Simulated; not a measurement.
# SiO2: properties at the relaxed cell

Aim: for SiO2, compare with the cell as listed and compute the optical spectrum.

Program: an electronic-structure code. Level of theory: DFT r2SCAN, scalar-relativistic, plane waves, PAW. These are calculated values, not measurements.

## 1. Starting point

It takes space group R-3 (No. 148, trigonal). The conventional cell has a = 12.513 Å, b = 12.513 Å, c = 7.125 Å, α = 90.00°, β = 90.00°, γ = 120.00°. Si (site symmetry 1) has 4 O at 1.61 Å in its first shell of neighbours. O (site symmetry 1) has 2 Si at 1.61 Å in its first shell of neighbours.

As a file:

```xyz
18
Lattice="6.2566 3.6122 2.3750 -6.2566 3.6122 2.3750 0.0000 -7.2245 2.3750" Properties=species:S:1:pos:R:3 pbc="T T T"
Si   -3.2293   -3.4126    4.4951
Si   -1.3407    4.5029    4.4951
Si    3.2293    3.4126    2.6298
Si    1.3407   -4.5029    2.6298
Si    4.5700   -1.0903    4.4951
Si   -4.5700    1.0903    2.6298
O     1.9855   -4.2613    4.0836
O     4.2414    2.1751    2.8270
O    -2.6976   -3.8502    3.0413
O    -1.9855    4.2613    3.0413
O     4.0044   -2.5856    4.2979
O     0.2370    4.7608    4.2979
O    -0.2370   -4.7608    2.8270
O    -4.2414   -2.1751    4.2979
O    -4.0044    2.5856    2.8270
O     4.6832   -0.4111    3.0413
O    -4.6832    0.4111    4.0836
O     2.6976    3.8502    4.0836
```

It goes back to an entry of the Materials Project, which need not be the stable form.

It is the result of an earlier relaxation at this level (volume 17.89 Å³/atom; gap on the mesh: 6.44 eV).

## 2. The cell as listed, for comparison

input.yaml reads:

```yaml
crystal:
  lattice:
    - [6.2458945477, 3.6060688985, 2.3708512724]
    - [-6.2458945477, 3.6060688985, 2.3708512724]
    - [0.0, -7.2121377969, 2.3708512724]
  atoms:
    - { symbol: Si, position: [0.21438067, 0.72974754, 0.94299769] }
    - { symbol: Si, position: [0.72974754, 0.94299769, 0.21438067] }
    - { symbol: Si, position: [0.78561933, 0.27025246, 0.05700231] }
    - { symbol: Si, position: [0.27025246, 0.05700231, 0.78561933] }
    - { symbol: Si, position: [0.94299769, 0.21438067, 0.72974754] }
    - { symbol: Si, position: [0.05700231, 0.78561933, 0.27025246] }
    - { symbol: O, position: [0.5369346, 0.22270739, 0.97002496] }
    - { symbol: O, position: [0.83420903, 0.1565717, 0.19610937] }
    - { symbol: O, position: [0.02997504, 0.4630654, 0.77729261] }
    - { symbol: O, position: [0.4630654, 0.77729261, 0.02997504] }
    - { symbol: O, position: [0.80389063, 0.16579097, 0.8434283] }
    - { symbol: O, position: [0.8434283, 0.80389063, 0.16579097] }
    - { symbol: O, position: [0.1565717, 0.19610937, 0.83420903] }
    - { symbol: O, position: [0.16579097, 0.8434283, 0.80389063] }
    - { symbol: O, position: [0.19610937, 0.83420903, 0.1565717] }
    - { symbol: O, position: [0.77729261, 0.02997504, 0.4630654] }
    - { symbol: O, position: [0.22270739, 0.97002496, 0.5369346] }
    - { symbol: O, position: [0.97002496, 0.5369346, 0.22270739] }
basis:
  ecutwfc: 500
kpoints:
  mp_grid: { grid: [6, 6, 6] }
hamiltonian:
  xc: r2scan
scf:
  occupations: { method: gaussian, width: 0.02 }
output:
  forces: true
  stress: true
  eigenvalues: true
  populations: true
```

The run is started by

```sh
$ dft run input.yaml --threads 4 --pin off --max-ram 10240MiB --backend cpu --events-out ev --progress --plain --runs-dir out
```

The log of the run, cut to the lines that bear on the results:

```text
[...]
SCF converged after 8 iterations
Free energy (F): -10680.294673 eV
[...]
E sigma→0 (E₀):  -10680.294673 eV
Fermi energy:    2.359868 eV
[...]
--- Forces (eV/Å), atoms counted from 1 ---
  atom   1  Si    -0.00132858    -0.02777394     0.00742887
  atom   2  Si    -0.02338865     0.01503755     0.00742887
  atom   3  Si     0.00132858     0.02777394    -0.00742887
  atom   4  Si     0.02338865    -0.01503755    -0.00742887
  atom   5  Si     0.02471723     0.01273639     0.00742887
  atom   6  Si    -0.02471723    -0.01273639    -0.00742887
  atom   7  O     -0.01413186    -0.00728066    -0.00692772
  atom   8  O      0.01208564    -0.00787862     0.01307344
[...]
--- Stress (GPa, compression-positive) ---
        0.075430      -0.000001      -0.000000
        0.000001       0.075430      -0.000000
       -0.000000      -0.000000       0.060300
  P = ⅓ Tr σ = 0.0704 GPa (0.704 kbar)
--- Band table (eV; the first three rows and the last of 40) ---
[...]
--- Löwdin populations: 18 sites ---
  site symbol       q [e]
     0     Si      2.1168
     1     Si      2.1168
     2     Si      2.1168
     3     Si      2.1168
     4     Si      2.1168
     5     Si      2.1168
     6      O      6.8315
     7      O      6.8315
     8      O      6.8315
     9      O      6.8315
    10      O      6.8315
    11      O      6.8315
    12      O      6.8315
    13      O      6.8315
    14      O      6.8315
    15      O      6.8315
    16      O      6.8315
    17      O      6.8315
  spilling = 0.013768 (of n_electrons = 96.000000)
```

It took 17 s on 4 threads of Intel Xeon 6975P-C (Granite Rapids), shared host; peak memory 2.2 GiB.

Site by site:

```
atom  Löwdin electrons
 Si1              2.12
 Si2              2.12
 Si3              2.12
 Si4              2.12
 Si5              2.12
 Si6              2.12
  O7              6.83
  O8              6.83
  O9              6.83
 O10              6.83
 O11              6.83
 O12              6.83
 O13              6.83
 O14              6.83
 O15              6.83
 O16              6.83
 O17              6.83
 O18              6.83
```

The Löwdin counts miss 1.32 of the 96 electrons, which the atomic orbitals do not span, so they are no charges.

## 3. The listed cell with its atoms relaxed

Changes to input.yaml since step 2:

```diff
@@ -36,2 +36,9 @@
   eigenvalues: true
-  populations: true
+  write_density: true
+  write_potential: true
+  elf: true
+  volumetric_format: npy
+relax:
+  adjacent_minimum: "off"
+  f_tol: 0.01
+  max_steps: 40
```

The run is started by

```sh
$ dft run input.yaml --threads 4 --pin off --max-ram 10240MiB --backend cpu --events-out ev --progress --plain --runs-dir out
```

The log of the run:

```text
[... 71 lines left out ...]
SCF 5 converged in 2 iterations: F = -10680.295486 eV  dr2 = 5.31e-9
WARN: The output density's exchange-correlation potential varies sharply where the density is thin. Do not read a vacuum level from v_tot or v_xc, or from such a field of the output density. On a cell that repeats whose density bears no net charge and no dipole along the vacuum's axis use v_es (v_loc + v_h of the components); under efield.dipole_correction with no amplitude use v_es + v_field, which holds any external_charges[].barrier, or the levels of the report's work_function block, which leave it out; under a non-zero efield.amplitude the vacuum is tilted and has no level; on a cell that repeats and bears such a dipole with no correction it is tilted too, and efield.dipole_correction with no amplitude gives each side of its ramp a level where efield: is served; in a cell that repeats whose density bears a net charge (total_charge, or a fill off its count) it is curved and has none; of a slab under crystal.periodic whose density bears no net charge use v_es, which has a level on each side, short of where the two are joined; of another it falls or rises all the way out and has none; of a slab beside external_charges read slab_vacuum_level instead, which it has where they leave it neutral. The grid or the basis barely resolves most such structure, and the values can differ between equally converged runs; as a rule a tighter scf.convergence.dr2_threshold does not remove it. Where the density itself ripples (under the LDA too) a higher basis.ecutwfc lessens it. The files hold the spikes' plane waves up to the density's cutoff. Files: v_tot_of_output_density and the like, and their columns of v_z.tsv (output.write_potential); v_xc_of_output_density and the like, and their columns of v_comp_z.tsv (output.write_potential_components). Measured: with its Gaussian average of σ = 0.25 Å subtracted twice, the exchange-correlation potential is over 0.1 eV at 1297 of the grid points where the equally averaged density (valence and model cores) is under 1e-3 e/Å³, and 4.91 eV at the most among them, at an averaged density of 2.7e-5 e/Å³. The input density's (outcome.potential() and, of a run that writes arrays, v_tot and v_xc) is over 0.1 eV, so measured, at 1291 points of its own thin density, 4.92 eV at the most. See output.write_potential in the manual, Limitations
SCF converged after 2 iterations
Free energy (F): -10680.295486 eV
Harris-Foulkes:  -10680.295486 eV  (|F-HF|=4.10e-9)
Internal energy: -10680.295486 eV  (E = F + TS)
E sigma→0 (E₀):  -10680.295486 eV
Fermi energy:    2.358689 eV
--- Per-component energies (eV) ---
  E_band       = -769.477420
  E_kinetic    = 2431.372657
  E_local      = -9021.580930  (includes V_loc(G=0)·N_el)
  E_nonlocal   = 708.062225
  E_hartree    = 3539.463842
  E_xc         = -1200.049368
  E_vxc        = -1589.261087  (∫ρ·V_xc dr)
  E_paw        = -5051.687642  (= ΣΔE_a)
  E_vpaw       = -477.693391  (= ΣTr[D̂ρ^β])
  E_aug_tail   = 0.012559  (compensation charges beyond the density's cutoff)
  E_vtau       = 100.682603  (kinetic-family band-sum trace: ∫τ·v_τ [+ j·A + Jᵃ·Aᵃ] dr)
  E_ewald      = -2085.046939
  E_core_change = -0.841889  (= ΣΔE_core)
  E_smearing   = -0.000000  (= −TS)
  E_closure    = 0.000000  (closes the sum)
  Σ components = -10680.295486   (vs F -10680.295486, Δ=0.00e0)
--- Forces (eV/Å), atoms counted from 1 ---
  atom   1  Si    -0.00244409    -0.00009392     0.00101084
  atom   2  Si     0.00114071     0.00216360     0.00101084
  atom   3  Si     0.00244409     0.00009392    -0.00101084
  atom   4  Si    -0.00114071    -0.00216360    -0.00101084
  atom   5  Si     0.00130338    -0.00206968     0.00101084
  atom   6  Si    -0.00130338     0.00206968    -0.00101084
  atom   7  O      0.00097221    -0.00107142    -0.00076394
  atom   8  O     -0.00303428    -0.00169304     0.00094723
  atom   9  O     -0.00044177    -0.00137767     0.00076394
  atom  10  O     -0.00097221     0.00107142     0.00076394
  atom  11  O     -0.00298336     0.00178125    -0.00094723
  atom  12  O     -0.00005093    -0.00347429    -0.00094723
  atom  13  O      0.00005093     0.00347429     0.00094723
  atom  14  O      0.00303428     0.00169304    -0.00094723
  atom  15  O      0.00298336    -0.00178125     0.00094723
  atom  16  O      0.00141398     0.00030625     0.00076394
  atom  17  O     -0.00141398    -0.00030625    -0.00076394
  atom  18  O      0.00044177     0.00137767    -0.00076394
  max |Σ_I F_I| component: 2.39e-18 eV/Å
--- Stress (GPa, compression-positive) ---
        0.116038      -0.000001      -0.000000
        0.000001       0.116038      -0.000000
       -0.000000      -0.000000      -0.009148
  P = ⅓ Tr σ = 0.0743 GPa (0.743 kbar)
--- Band table (eV; the first three rows and the last of 40) ---
  k-point 0: bands = ["-21.2291", "-20.3042", "-20.2830", "-20.2830", "-19.8552", "-19.8552", "-19.1896", "-19.1896", "-19.1849", "-19.1849", "-19.1689", "-19.1650", "-9.2757", "-9.2757", "-8.4216", "-8.4216", "-8.1839", "-6.5169", "-6.4671", "-6.3229", "-6.3229", "-6.1369", "-6.1369", "-5.4234", "-4.2890", "-4.2890", "-3.8789", "-3.4667", "-3.4070", "-3.4070", "-3.0716", "-3.0716", "-2.9706", "-2.6931", "-2.6931", "-2.6711", "-2.4025", "-2.4025", "-2.3201", "-1.9796", "-1.9250", "-1.9250", "-1.5880", "-1.5880", "-1.3254", "-1.2288", "-1.2288", "-0.9982", "5.5815", "8.9462", "8.9462", "9.2001", "9.2099", "9.2099", "9.2689", "9.4359", "9.5664", "9.5664", "10.0665", "10.1227", "10.1227", "10.3484", "10.3484", "10.7048", "10.9348", "10.9898"]
  k-point 1: bands = ["-21.1920", "-20.4164", "-20.3116", "-20.2892", "-19.8357", "-19.7487", "-19.2032", "-19.1926", "-19.1856", "-19.1766", "-19.1720", "-19.1635", "-9.4621", "-9.2886", "-8.4221", "-8.2024", "-8.1517", "-6.5157", "-6.4826", "-6.3437", "-6.2988", "-6.1380", "-6.0951", "-5.4758", "-4.2971", "-4.2624", "-3.8877", "-3.5116", "-3.4281", "-3.3962", "-3.0395", "-3.0354", "-2.9812", "-2.7346", "-2.6754", "-2.6542", "-2.4267", "-2.3955", "-2.3799", "-2.0131", "-1.9692", "-1.8993", "-1.6037", "-1.5384", "-1.3010", "-1.2415", "-1.2275", "-0.9798", "5.7719", "8.6963", "8.9078", "8.9746", "9.0513", "9.1166", "9.1985", "9.5781", "9.6608", "9.7314", "9.8442", "10.1354", "10.2475", "10.3369", "10.5838", "10.7489", "11.0095", "11.0757"]
  k-point 2: bands = ["-21.0871", "-20.6436", "-20.3277", "-20.2982", "-19.7973", "-19.6024", "-19.2239", "-19.2045", "-19.1854", "-19.1754", "-19.1672", "-19.1628", "-9.7042", "-9.3133", "-8.4355", "-8.2231", "-7.6886", "-6.6808", "-6.4272", "-6.3550", "-6.2682", "-6.1192", "-5.9854", "-5.6175", "-4.3148", "-4.1991", "-3.8991", "-3.5848", "-3.4828", "-3.3789", "-3.1063", "-2.9758", "-2.9156", "-2.7495", "-2.6315", "-2.5940", "-2.5134", "-2.4331", "-2.3819", "-2.1862", "-2.0307", "-1.8197", "-1.6494", "-1.5037", "-1.2438", "-1.2261", "-1.1891", "-0.9850", "6.2956", "7.9263", "8.7478", "8.8038", "9.0108", "9.0675", "9.1389", "9.5417", "9.6610", "9.7349", "10.0809", "10.1142", "10.3829", "10.4293", "10.5961", "11.0070", "11.1000", "11.1407"]
  k-point 39: bands = ["-20.8141", "-20.8141", "-20.3113", "-20.3113", "-20.2958", "-19.2735", "-19.1881", "-19.1780", "-19.1780", "-19.1609", "-19.1543", "-19.1543", "-10.4387", "-8.5299", "-8.5299", "-8.4716", "-6.9024", "-6.9024", "-6.3399", "-6.3399", "-6.2463", "-6.0236", "-6.0236", "-5.9238", "-4.4275", "-3.9093", "-3.9093", "-3.6200", "-3.4329", "-3.4329", "-3.2645", "-2.8641", "-2.8641", "-2.7860", "-2.5715", "-2.5715", "-2.5631", "-2.5631", "-2.2995", "-2.2133", "-2.0926", "-2.0926", "-2.0250", "-1.3819", "-1.3819", "-1.1053", "-1.1053", "-0.8641", "7.8161", "7.8410", "7.8410", "8.2811", "8.3297", "8.3297", "9.6376", "9.6376", "9.7586", "9.9093", "10.3266", "10.3266", "10.9966", "11.0262", "11.0598", "11.0598", "11.3572", "11.3572"]
--- Relaxed structure (4 steps of the walk, 4 accepted, 0 SCFs on fresh bases) ---
  F+E_penalty+E_count = -10680.29548598 eV   max|allowed force component| = 3.454e-3 eV/Å
  atoms:
    - { symbol: Si, position: [0.21457754891246184, 0.7305789923188581, 0.9440591282094319] }
    - { symbol: Si, position: [0.730578992318858, 0.9440591282094319, 0.21457754891246172] }
    - { symbol: Si, position: [0.785422451087538, 0.2694210076811418, 0.05594087179056789] }
    - { symbol: Si, position: [0.26942100768114174, 0.05594087179056784, 0.7854224510875379] }
    - { symbol: Si, position: [0.9440591282094319, 0.2145775489124615, 0.7305789923188579] }
    - { symbol: Si, position: [0.05594087179056789, 0.785422451087538, 0.26942100768114174] }
    - { symbol: O, position: [0.5362610299656729, 0.22047325357841452, 0.9691785352035389] }
    - { symbol: O, position: [0.8361826889308138, 0.1578575101551297, 0.19699840858460566] }
    - { symbol: O, position: [0.030821464796460807, 0.46373897003432685, 0.7795267464215853] }
    - { symbol: O, position: [0.46373897003432685, 0.7795267464215854, 0.030821464796460918] }
    - { symbol: O, position: [0.8030015914153943, 0.16381731106918612, 0.8421424898448702] }
    - { symbol: O, position: [0.8421424898448703, 0.8030015914153943, 0.163817311069186] }
    - { symbol: O, position: [0.15785751015512958, 0.19699840858460557, 0.8361826889308138] }
    - { symbol: O, position: [0.1638173110691863, 0.8421424898448704, 0.8030015914153943] }
    - { symbol: O, position: [0.19699840858460577, 0.8361826889308139, 0.15785751015512964] }
    - { symbol: O, position: [0.7795267464215851, 0.030821464796460807, 0.46373897003432685] }
    - { symbol: O, position: [0.22047325357841452, 0.9691785352035389, 0.5362610299656728] }
    - { symbol: O, position: [0.9691785352035391, 0.5362610299656732, 0.22047325357841463] }
```

Wall time 60 s (4 threads of Intel Xeon 6975P-C (Granite Rapids), shared host); peak memory 2.5 GiB.

Density in a lattice plane of the grid's cell (edges 7.59 and 7.59 Å, at 0.215 of the third edge), which holds Si and O.

Ten even steps from '0' (0.00 e/Å³) to '9' (7.05 e/Å³):
```
000011000013895100012210
000255200012431000146520
002697200000100000257410
013663100000000000133100
011210000000000000000000
000000000000000000000000
000000000000000000000000
000000000000000000000000
000000000000000000000000
000000000000000000000000
000000000000000000000000
000000000000000000000000
000000000000000000000000
000000000000000000001221
000000000000000000014641
000000000000000000025520
000000000000000000022200
000000000000000000001000
000000000000122100000000
000000000001586210000000
```
Columns run along the first of these edges and rows up along the second, over one cell in 24 and 20 even steps from the bottom left corner. Atoms in the plane (fractional): Si at (0.94, 0.73), O at (0.54, 0.97), O at (0.16, 0.84).

ELF in the same plane.

Ten even steps from ' ' (0.00) to '@' (0.85):
```
::  --%%@@@@@@**::::%%@@++==%%@@**..**@@@@@@@@##
..--%%@@@@@@@@%%::--%%@@@@@@@@**::++@@@@##%%@@##
..##@@##==##@@##::--##%%%%%%++..::##@@%%##@@@@++
::%%@@%%##@@@@++....--====::    --%%@@@@@@@@**..
::##@@@@@@%%++..                ==##%%%%%%==::::
..==****++--..    ..            ::------::  ....
..........    ..::::..                ..........
::            ..::::..                ..--====--
..            ..::..                ..::--====--
                                    ..::----::..
                                    ......      
::..                                      ....::
**==..                                ::++##%%##
%%++::                            ..==##@@@@@@@@
%%++::                            --##@@@@%%@@@@
**--                              --%%@@%%%%@@@@
::                    ..::----....--##@@@@@@%%++
                    ..==##%%%%**--::++####**--..
        ::----..    --##@@@@@@@@##........::....
::    --**##**--....**@@@@**%%@@%%..  --##%%##++
```
Columns run along the first of these edges and rows up along the second, over one cell in 24 and 20 even steps from the bottom left corner. Atoms in the plane (fractional): Si at (0.94, 0.73), O at (0.54, 0.97), O at (0.16, 0.84).

Both are smooth fields of the valence electrons: close to the nuclei they are not physical.

Maxima of ELF outside the ion cores: 0.86 beside O, off the lines to its neighbours, 0.7 Å from O; 0.86 in the shell around O, 0.7 Å from O; 0.86 on the O–Si line, 0.7 Å from O.

(Continued in part 2 of 2.)
